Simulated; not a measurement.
# CoO: how settings move the results, part 2 of 3

The task, for CoO: make a cell with atoms moved and axes strained at random, then sweep the plane-wave cutoff on the displaced cell.

DFT PBEsol, scalar-relativistic, plane waves, PAW.

### Step 5. Plane-wave cutoff on the displaced cell: 250 eV

input.yaml

```yaml
crystal:
  lattice:
    - [1.5210358742, 0.8906656969, 2.4636617863]
    - [-1.4957237136, 0.8860187619, 2.4496992169]
    - [0.0086317166, -1.7406833793, 2.4438557178]
  atoms:
    - { symbol: Co, position: [0.0142096477, 0.0226664402, -0.0784363012], spin: 2.57 }
    - { symbol: O, position: [0.5362004835, 0.4572190186, 0.5337932506], spin: 0.38 }
basis:
  ecutwfc: 250
kpoints:
  mp_grid: { grid: [12, 12, 12] }
hamiltonian:
  xc: pbesol
scf:
  occupations: { method: gaussian, width: 0.1 }
output:
  forces: true
  stress: true
  eigenvalues: true
  populations: true
magnetization:
  spin_polarized: true
```

Started as:

```sh
$ dft run input.yaml --threads 1 --pin off --max-ram 2560MiB --backend cpu --events-out ev --progress --plain --runs-dir out
```

What it wrote:

```text
Warning: basis.ecutwfc = 250 eV is below the records' recommended 420 eV, and the density's cutoff is lower with it unless basis.ecutrho_ratio is high enough to keep the records' density cutoff: compare with a run at a higher cutoff
Warning: RAYON_NUM_THREADS=1 ignored (pool sized by the plan → 1); use --threads N
Engine: dft, x86_64-unknown-linux-gnu
Pseudopotentials: kind: paw
Pseudopotential: Co, paw, valence charge 17, recommended cutoff 420 eV (normal), Co.paw
Pseudopotential: O, paw, valence charge 6, recommended cutoff 420 eV (normal), O.paw
Functional definition: PBEsol
  exchange = pbesol_x
  correlation = pbesol_c
Crystal: 2 atoms, lattice volume = 19.449 Å³
Basis set: ecut = 250 eV, 169 PW (Γ), exchange–correlation on 32×32×32 points (8 copies of the dense FFT grid, shifted against one another)
Bands: 17, of which v1, the nominal top of the filled ones, is band 12 counted from 1 (11 counted from 0)
Symmetry: 1 space group operations
Space group: P1 (ITA 1), of the structure as read, at distance tolerance 2.7e-5 Å
Magnetic group: BNS 1.1 (UNI 1), of the structure as read, at distance tolerance 2.7e-5 Å
k-points: 868 of 1728 (time reversal used)
Non-local potential: Co, projectors of the file, l = 0: 3, l = 1: 2, l = 2: 3, l = 3: 1
Non-local potential: O, projectors of the file, l = 0: 2, l = 1: 2, l = 2: 1
PAW form: soft (Blöchl's): semilocal exchange-correlation on the pseudo side does not see the compensation charge
PAW frozen core: Co, regenerated for the run's functional, and the local potential with it (the file was generated under x = pbe(κ = 0.804, μ = 0.2195149727645171), c = pbe(β = 0.06672455060314922))
PAW frozen core: O, regenerated for the run's functional, and the local potential with it (the file was generated under x = pbe(κ = 0.804, μ = 0.2195149727645171), c = pbe(β = 0.06672455060314922))
PAW one-centre angular grid: Co, 590 points (default); XC on 64 Gauss nodes
PAW one-centre angular grid: O, 110 points (default); XC on 64 Gauss nodes
Initial density: superposition of atomic densities (chi_scale 0.1, normalization cell, long waves kept (reshape's long-wave potential 0.00 eV rms))
Starting moments: Σ|m| = 2.95 μB on 2 of 2 sites
Initial wavefunctions: pseudopotential atomic-orbital guess
Functional: x = pbesol(κ = 0.804, μ = 0.12345679012345678), c = pbesol(β = 0.046)
SCF iter   1: F=—  HF=-5645.892877 eV  |F-HF|=—  |Δ(HF+E_count)|=         —  Δρ=2.10e-1 (↑1.22e-1 ↓2.10e-1)  dr2=9.51e0  dr2_m=2.66e0  M=1.385 μB ∫|m|=1.388 μB  β_m=0.30  ethr=3.10e-3  ⟨swp⟩=3.4  Hψ=119086  notcnv=0
Mixer restart at iter 1: flushing history
preconditioner: auto → none  [metal: Δε(μ)=0.001 eV  Ē_g=12.972 eV  σ=0.100 eV  W_gap=0.00  n_scr=8 (ndim 8)  ℏωp=32.6 eV  f_vac=0.000  D(μ)=3.68/eV (n_scr^D=60)  sad-step TF]
SCF iter   2: F=—  HF=-5645.483448 eV  |F-HF|=—  |Δ(HF+E_count)|=   4.09e-1  Δρ=1.38e-1 (↑7.75e-2 ↓1.38e-1)  dr2=4.02e0  dr2_m=1.23e0  M=1.432 μB ∫|m|=1.435 μB  β_m=0.58  ethr=3.10e-3  ⟨swp⟩=2.5  Hψ=63339  notcnv=0  defer=1341
SCF iter   3: F=—  HF=-5645.732792 eV  |F-HF|=—  |Δ(HF+E_count)|=   2.49e-1  Δρ=7.35e-2 (↑3.87e-2 ↓7.35e-2)  dr2=3.51e-1  dr2_m=4.54e-1  M=2.084 μB ∫|m|=2.088 μB  β_m=0.63  ethr=3.10e-3  ⟨swp⟩=2.4  Hψ=65247  notcnv=0  defer=1316
SCF iter   4: F=—  HF=-5646.106802 eV  |F-HF|=—  |Δ(HF+E_count)|=   3.74e-1  Δρ=7.48e-2 (↑5.88e-2 ↓7.48e-2)  dr2=3.34e-1  dr2_m=7.14e-1  M=2.524 μB ∫|m|=2.529 μB  β_m=0.81  ethr=1.52e-3  ⟨swp⟩=2.3  Hψ=53036  notcnv=0  defer=1118
SCF iter   5: F=-5646.092390 eV  HF=-5646.511945 eV  |F-HF|=4.20e-1  |Δ(HF+E_count)|=   4.05e-1  Δρ=3.90e-2 (↑3.90e-2 ↓3.01e-2)  dr2=4.73e-1  dr2_m=7.63e-2  M=2.087 μB ∫|m|=2.095 μB  β_m=0.63  ethr=1.45e-3  ⟨swp⟩=2.3  Hψ=54248  notcnv=0  defer=1123
SCF iter   6: F=-5646.363325 eV  HF=-5646.461058 eV  |F-HF|=9.77e-2  |Δ(HF+E_count)|=   5.09e-2  Δρ=2.40e-2 (↑1.33e-2 ↓2.40e-2)  dr2=1.63e-1  dr2_m=6.67e-3  M=2.798 μB ∫|m|=2.808 μB  β_m=0.50  ethr=1.45e-3  ⟨swp⟩=2.4  Hψ=58144  notcnv=0  defer=1117
SCF iter   7: F=-5646.451276 eV  HF=-5646.452298 eV  |F-HF|=1.02e-3  |Δ(HF+E_count)|=   8.76e-3  Δρ=2.34e-2 (↑1.79e-2 ↓2.34e-2)  dr2=8.66e-3  dr2_m=7.34e-2  M=2.816 μB ∫|m|=2.828 μB  β_m=0.45  ethr=7.08e-4  ⟨swp⟩=2.2  Hψ=52429  notcnv=0  defer=1118
SCF iter   8: F=-5646.455561 eV  HF=-5646.455758 eV  |F-HF|=1.97e-4  |Δ(HF+E_count)|=   3.46e-3  Δρ=6.39e-3 (↑4.79e-3 ↓6.39e-3)  dr2=5.40e-4  dr2_m=5.25e-3  M=2.775 μB ∫|m|=2.785 μB  β_m=0.73  ethr=3.76e-5  ⟨swp⟩=2.1  Hψ=55808  notcnv=0  defer=1055
SCF iter   9: F=-5646.455747 eV  HF=-5646.455771 eV  |F-HF|=2.38e-5  |Δ(HF+E_count)|=   1.29e-5  Δρ=1.87e-3 (↑1.53e-3 ↓1.87e-3)  dr2=3.84e-5  dr2_m=4.85e-4  M=2.767 μB ∫|m|=2.777 μB  β_m=0.85  ethr=2.35e-6  ⟨swp⟩=2.2  Hψ=37696  notcnv=0  defer=1055
SCF iter  10: F=-5646.455762 eV  HF=-5646.455767 eV  |F-HF|=4.65e-6  |Δ(HF+E_count)|=   3.90e-6  Δρ=3.26e-4 (↑3.26e-4 ↓2.32e-4)  dr2=4.99e-6  dr2_m=1.14e-5  M=2.765 μB ∫|m|=2.775 μB  β_m=0.93  ethr=1.67e-7  ⟨swp⟩=2.4  Hψ=44564  notcnv=0  defer=1056
SCF iter  11: F=-5646.455765 eV  HF=-5646.455765 eV  |F-HF|=3.57e-7  |Δ(HF+E_count)|=   1.73e-6  Δρ=1.75e-4 (↑1.53e-4 ↓1.75e-4)  dr2=2.94e-7  dr2_m=4.61e-6  M=2.765 μB ∫|m|=2.775 μB  β_m=0.93  ethr=2.17e-8  ⟨swp⟩=2.3  Hψ=44561  notcnv=0  defer=1056
SCF iter  12: F=-5646.455765 eV  HF=-5646.455765 eV  |F-HF|=2.05e-7  |Δ(HF+E_count)|=   1.04e-7  Δρ=5.41e-5 (↑5.41e-5 ↓3.11e-5)  dr2=2.13e-7  dr2_m=2.49e-7  M=2.765 μB ∫|m|=2.775 μB  β_m=0.96  ethr=1.28e-9  ⟨swp⟩=2.0  Hψ=44910  notcnv=0  defer=1055
SCF iter  13: F=-5646.455765 eV  HF=-5646.455765 eV  |F-HF|=1.41e-8  |Δ(HF+E_count)|=   8.03e-8  Δρ=1.13e-5 (↑5.84e-6 ↓1.13e-5)  dr2=2.28e-8  dr2_m=4.17e-9  M=2.765 μB ∫|m|=2.775 μB  β_m=0.98  ethr=9.26e-10  ⟨swp⟩=2.1  Hψ=40242  notcnv=0  defer=1055
SCF iter  14: F=-5646.455765 eV  HF=-5646.455765 eV  |F-HF|=1.50e-8  |Δ(HF+E_count)|=   3.46e-9  Δρ=1.05e-5 (↑3.95e-6 ↓1.05e-5)  dr2=1.85e-8  dr2_m=6.14e-9  M=2.765 μB ∫|m|=2.775 μB  ethr=9.92e-11  ⟨swp⟩=3.9  Hψ=98986  notcnv=0
SCF 1 converged in 14 iterations: F = -5646.455765 eV  dr2 = 1.85e-8
at 1 of the mixer's solves, the last at iteration 4, it left a direction of its history that read negative out of its fit and stepped the other way along it
SCF converged after 14 iterations
Magnetization: 2.7651 μB (12.8825 up, 10.1175 down)
Absolute magnetization: 2.7752 μB (∫|ρ↑−ρ↓|, with the PAW one-centre terms)
Spin contamination: 0.0087 ħ² per cell (⟨S²⟩ above its minimum at these occupations)
Per-site moments (μB) at R_I (Å): [(2.179810610247267, 0.7642968419309764), (0.3295121589290294, 0.7642968419309764)]
Free energy (F): -5646.455765 eV
Harris-Foulkes:  -5646.455765 eV  (|F-HF|=1.50e-8)
Internal energy: -5646.436813 eV  (E = F + TS)
E sigma→0 (E₀):  -5646.446289 eV
Entropy (-TS):   -0.018952 eV (-9.476 meV/atom)
Fermi energy:    13.165042 eV
--- Per-component energies (eV) ---
  E_band       = -322.332749
  E_kinetic    = 632.169623
  E_local      = -3495.393492  (includes V_loc(G=0)·N_el)
  E_nonlocal   = 542.097407
  E_hartree    = 1441.657625
  E_xc         = -227.933625
  E_vxc        = -294.426796  (∫ρ·V_xc dr)
  E_paw        = -1667.422626  (= ΣΔE_a)
  E_vpaw       = -590.101279  (= ΣTr[D̂ρ^β])
  E_aug_tail   = 0.001431  (compensation charges beyond the density's cutoff)
  E_ewald      = -2871.836861
  E_core_change = 0.223707  (= ΣΔE_core)
  E_smearing   = -0.018952  (= −TS)
  E_closure    = -0.000000  (closes the sum)
  Σ components = -5646.455765   (vs F -5646.455765, Δ=0.00e0)
--- Forces (eV/Å), atoms counted from 1 ---
  atom   1  Co     0.95258628     0.13066399     0.52311115
  atom   2  O     -0.95259532    -0.13060380    -0.52314441
  max |Σ_I F_I| component: 6.02e-5 eV/Å
--- Stress (GPa, compression-positive) ---
       -6.005747      -5.714290      10.313316
       -5.714278     -16.387118      -3.842298
       10.313340      -3.842297     -12.127837
  P = ⅓ Tr σ = -11.5069 GPa (-115.069 kbar)
--- Band table (eV; the first three rows and the last of 1736) ---
  k-point 0 ↑: bands = ["-83.5113", "-47.1608", "-47.0834", "-47.0765", "-7.2554", "8.2853", "8.8324", "8.9687", "10.2172", "10.2804", "11.5394", "11.6227", "12.0116", "14.1218", "29.5024", "30.8627", "31.0651"]
  k-point 1 ↑: bands = ["-83.4943", "-47.1567", "-47.0801", "-47.0714", "-7.1903", "8.0915", "8.6842", "8.7952", "10.2784", "10.3213", "11.3501", "11.7887", "12.1380", "14.6479", "28.2676", "30.8433", "30.9031"]
  k-point 2 ↑: bands = ["-83.4935", "-47.1622", "-47.0853", "-47.0782", "-7.0097", "7.5431", "8.2688", "8.3802", "10.3720", "10.3927", "11.0882", "12.1494", "12.4887", "15.7113", "26.3768", "30.1504", "30.3275"]
  k-point 867 ↓: bands = ["-80.6836", "-44.4855", "-44.4189", "-44.3766", "-5.5241", "5.8449", "8.4716", "9.0563", "12.9969", "13.1403", "13.3982", "15.0338", "15.6539", "19.1893", "23.1180", "27.5449", "28.0497"]
--- Löwdin populations: 2 sites ---
  site symbol       q [e]    m [muB]
     0     Co     16.0069     2.3005
     1      O      6.8932     0.4557
  spilling = 0.004346 (of n_electrons = 23.000000)
```

Run time: 40 s. Hardware: 1 thread of Intel Xeon 6975P-C (Granite Rapids), shared host; peak memory 0.66 GiB.

Result: -2823.2231 eV/atom at zero smearing, pressure -11.51 GPa, largest force 1.095 eV/Å and no gap on the mesh. Site moments in spheres: Co +2.18, O +0.33 μB; cell moment 2.77 μB. The log warns that the cutoff lies under the recommended one.

### Step 6. Plane-wave cutoff on the displaced cell: 300 eV

input.yaml: that of step 5 with these lines changed.

```diff
@@ -9,3 +9,3 @@
 basis:
-  ecutwfc: 250
+  ecutwfc: 300
 kpoints:
```

Started as:

```sh
$ dft run input.yaml --threads 1 --pin off --max-ram 2560MiB --backend cpu --events-out ev --progress --plain --runs-dir out
```

What it wrote:

```text
Warning: basis.ecutwfc = 300 eV is below the records' recommended 420 eV, and the density's cutoff is lower with it unless basis.ecutrho_ratio is high enough to keep the records' density cutoff: compare with a run at a higher cutoff
Warning: RAYON_NUM_THREADS=1 ignored (pool sized by the plan → 1); use --threads N
[... 7 set-up lines as earlier in the session ...]
Crystal: 2 atoms, lattice volume = 19.449 Å³
Basis set: ecut = 300 eV, 253 PW (Γ), exchange–correlation on 36×36×36 points (8 copies of the dense FFT grid, shifted against one another)
Bands: 17, of which v1, the nominal top of the filled ones, is band 12 counted from 1 (11 counted from 0)
[... 2 set-up lines as earlier in the session ...]
Magnetic group: BNS 1.1 (UNI 1), of the structure as read, at distance tolerance 2.7e-5 Å
k-points: 868 of 1728 (time reversal used)
[... 8 set-up lines as earlier in the session ...]
Starting moments: Σ|m| = 2.95 μB on 2 of 2 sites
[... 2 set-up lines as earlier in the session ...]
SCF iter   1: F=—  HF=-5650.130283 eV  |F-HF|=—  |Δ(HF+E_count)|=         —  Δρ=1.98e-1 (↑9.13e-2 ↓1.98e-1)  dr2=9.39e0  dr2_m=1.54e0  M=1.663 μB ∫|m|=1.664 μB  β_m=0.30  ethr=3.10e-3  ⟨swp⟩=3.8  Hψ=121355  notcnv=0
Mixer restart at iter 1: flushing history
preconditioner: auto → none  [metal: Δε(μ)=0.000 eV  Ē_g=13.014 eV  σ=0.100 eV  W_gap=0.00  n_scr=8 (ndim 8)  ℏωp=32.6 eV  f_vac=0.000  D(μ)=3.91/eV (n_scr^D=64)  sad-step TF]
SCF iter   2: F=—  HF=-5649.924181 eV  |F-HF|=—  |Δ(HF+E_count)|=   2.06e-1  Δρ=8.74e-2 (↑4.54e-2 ↓8.74e-2)  dr2=2.38e0  dr2_m=2.88e-1  M=1.957 μB ∫|m|=1.958 μB  β_m=0.42  ethr=3.10e-3  ⟨swp⟩=2.8  Hψ=68778  notcnv=0  defer=1231
SCF iter   3: F=—  HF=-5650.274825 eV  |F-HF|=—  |Δ(HF+E_count)|=   3.51e-1  Δρ=5.56e-2 (↑4.25e-2 ↓5.56e-2)  dr2=1.54e-1  dr2_m=3.50e-1  M=2.627 μB ∫|m|=2.631 μB  β_m=0.60  ethr=3.10e-3  ⟨swp⟩=2.9  Hψ=63671  notcnv=0  defer=1134
SCF iter   4: F=—  HF=-5650.902572 eV  |F-HF|=—  |Δ(HF+E_count)|=   6.28e-1  Δρ=7.74e-2 (↑2.71e-2 ↓7.74e-2)  dr2=6.42e-1  dr2_m=3.62e-1  M=2.904 μB ∫|m|=2.911 μB  β_m=0.69  ethr=6.68e-4  ⟨swp⟩=2.8  Hψ=69742  notcnv=0  defer=1060
SCF iter   5: F=—  HF=-5651.084366 eV  |F-HF|=—  |Δ(HF+E_count)|=   1.82e-1  Δρ=2.47e-2 (↑2.47e-2 ↓1.38e-2)  dr2=6.41e-2  dr2_m=5.36e-2  M=2.942 μB ∫|m|=2.951 μB  β_m=0.68  ethr=6.68e-4  ⟨swp⟩=2.6  Hψ=59273  notcnv=0  defer=1060
SCF iter   6: F=—  HF=-5651.141156 eV  |F-HF|=—  |Δ(HF+E_count)|=   5.68e-2  Δρ=7.66e-3 (↑7.66e-3 ↓3.57e-3)  dr2=8.51e-3  dr2_m=2.74e-3  M=2.945 μB ∫|m|=2.955 μB  β_m=0.75  ethr=2.79e-4  ⟨swp⟩=2.1  Hψ=63844  notcnv=0  defer=1063
SCF iter   7: F=—  HF=-5651.145503 eV  |F-HF|=—  |Δ(HF+E_count)|=   4.35e-3  Δρ=5.61e-3 (↑1.89e-3 ↓5.61e-3)  dr2=3.07e-3  dr2_m=2.17e-3  M=2.955 μB ∫|m|=2.968 μB  β_m=0.79  ethr=3.70e-5  ⟨swp⟩=2.1  Hψ=42210  notcnv=0  defer=1063
SCF iter   8: F=—  HF=-5651.146441 eV  |F-HF|=—  |Δ(HF+E_count)|=   9.38e-4  Δρ=5.97e-4 (↑1.30e-4 ↓5.97e-4)  dr2=4.33e-5  dr2_m=1.62e-5  M=2.953 μB ∫|m|=2.965 μB  β_m=0.84  ethr=1.33e-5  ⟨swp⟩=2.1  Hψ=39645  notcnv=0  defer=1063
SCF iter   9: F=—  HF=-5651.146457 eV  |F-HF|=—  |Δ(HF+E_count)|=   1.61e-5  Δρ=1.09e-4 (↑1.09e-4 ↓1.02e-4)  dr2=3.17e-6  dr2_m=5.72e-7  M=2.953 μB ∫|m|=2.965 μB  β_m=0.92  ethr=1.88e-7  ⟨swp⟩=2.0  Hψ=49675  notcnv=0  defer=1063
SCF iter  10: F=—  HF=-5651.146458 eV  |F-HF|=—  |Δ(HF+E_count)|=   4.90e-7  Δρ=4.43e-5 (↑1.58e-5 ↓4.43e-5)  dr2=1.71e-7  dr2_m=1.23e-7  M=2.953 μB ∫|m|=2.965 μB  β_m=0.96  ethr=1.38e-8  ⟨swp⟩=2.2  Hψ=36973  notcnv=0  defer=1063
SCF iter  11: F=—  HF=-5651.146458 eV  |F-HF|=—  |Δ(HF+E_count)|=   4.69e-9  Δρ=2.00e-5 (↑1.13e-5 ↓2.00e-5)  dr2=6.09e-8  dr2_m=2.57e-8  M=2.953 μB ∫|m|=2.965 μB  β_m=0.98  ethr=7.44e-10  ⟨swp⟩=2.0  Hψ=42515  notcnv=0  defer=1063
SCF iter  12: F=-5651.146458 eV  HF=-5651.146458 eV  |F-HF|=3.09e-9  |Δ(HF+E_count)|=   1.80e-8  Δρ=5.56e-6 (↑4.00e-6 ↓5.56e-6)  dr2=5.11e-9  dr2_m=1.30e-9  M=2.953 μB ∫|m|=2.965 μB  ethr=2.65e-10  ⟨swp⟩=4.4  Hψ=107107  notcnv=0
SCF 1 converged in 12 iterations: F = -5651.146458 eV  dr2 = 5.11e-9
SCF converged after 12 iterations
Magnetization: 2.9532 μB (12.9766 up, 10.0234 down)
Absolute magnetization: 2.9654 μB (∫|ρ↑−ρ↓|, with the PAW one-centre terms)
Spin contamination: 0.0077 ħ² per cell (⟨S²⟩ above its minimum at these occupations)
Per-site moments (μB) at R_I (Å): [(2.3343068732517165, 0.7642968419309764), (0.3518181507820665, 0.7642968419309764)]
Free energy (F): -5651.146458 eV
Harris-Foulkes:  -5651.146458 eV  (|F-HF|=3.09e-9)
Internal energy: -5651.129906 eV  (E = F + TS)
E sigma→0 (E₀):  -5651.138182 eV
Entropy (-TS):   -0.016552 eV (-8.276 meV/atom)
Fermi energy:    13.560254 eV
--- Per-component energies (eV) ---
  E_band       = -313.736986
  E_kinetic    = 622.129325
  E_local      = -3485.065898  (includes V_loc(G=0)·N_el)
  E_nonlocal   = 526.692450
  E_hartree    = 1433.458949
  E_xc         = -226.916218
  E_vxc        = -293.128519  (∫ρ·V_xc dr)
  E_paw        = -1649.823085  (= ΣΔE_a)
  E_vpaw       = -551.294240  (= ΣTr[D̂ρ^β])
  E_aug_tail   = 0.007726  (compensation charges beyond the density's cutoff)
  E_ewald      = -2871.836861
  E_core_change = 0.223707  (= ΣΔE_core)
  E_smearing   = -0.016552  (= −TS)
  E_closure    = -0.000000  (closes the sum)
  Σ components = -5651.146458   (vs F -5651.146458, Δ=0.00e0)
--- Forces (eV/Å), atoms counted from 1 ---
  atom   1  Co     0.70555756    -0.31273085     0.57311997
  atom   2  O     -0.70558231     0.31275132    -0.57314365
  max |Σ_I F_I| component: 2.48e-5 eV/Å
--- Stress (GPa, compression-positive) ---
        2.923194      -4.269366       7.964712
       -4.269376      -8.142351      -2.625045
        7.964754      -2.625084      -2.613035
  P = ⅓ Tr σ = -2.6107 GPa (-26.107 kbar)
--- Band table (eV; the first three rows and the last of 1736) ---
  k-point 0 ↑: bands = ["-83.1007", "-46.5695", "-46.5106", "-46.4823", "-6.8722", "8.4181", "8.9555", "9.0422", "10.3837", "10.4158", "11.6575", "11.7656", "12.2023", "14.2231", "29.5214", "30.8264", "31.0288"]
  k-point 1 ↑: bands = ["-83.0874", "-46.5667", "-46.5048", "-46.4799", "-6.8025", "8.2363", "8.8182", "8.9039", "10.4333", "10.4691", "11.4878", "11.9699", "12.3485", "14.7782", "28.2724", "30.8022", "30.8492"]
  k-point 2 ↑: bands = ["-83.0844", "-46.5652", "-46.5114", "-46.4794", "-6.6102", "7.6900", "8.4102", "8.5007", "10.5571", "10.6013", "11.2875", "12.3828", "12.7066", "15.8721", "26.3692", "30.0617", "30.2534"]
  k-point 867 ↓: bands = ["-80.1327", "-43.6702", "-43.6358", "-43.6259", "-5.0553", "5.9155", "8.6211", "9.0103", "13.3365", "13.4733", "13.7991", "15.3384", "16.0193", "19.2973", "23.1974", "27.4766", "27.9665"]
--- Löwdin populations: 2 sites ---
  site symbol       q [e]    m [muB]
     0     Co     15.9535     2.4711
     1      O      6.9253     0.4803
  spilling = 0.005269 (of n_electrons = 23.000000)
```

Run time: 43 s. Hardware: 1 thread of Intel Xeon 6975P-C (Granite Rapids), shared host; peak memory 0.7 GiB.

Result: -2825.5691 eV/atom at zero smearing, pressure -2.61 GPa, largest force 0.961 eV/Å and no gap on the mesh. Site moments in spheres: Co +2.33, O +0.35 μB; cell moment 2.95 μB. The log warns that the cutoff lies under the recommended one.

(Continued in part 3 of 3.)
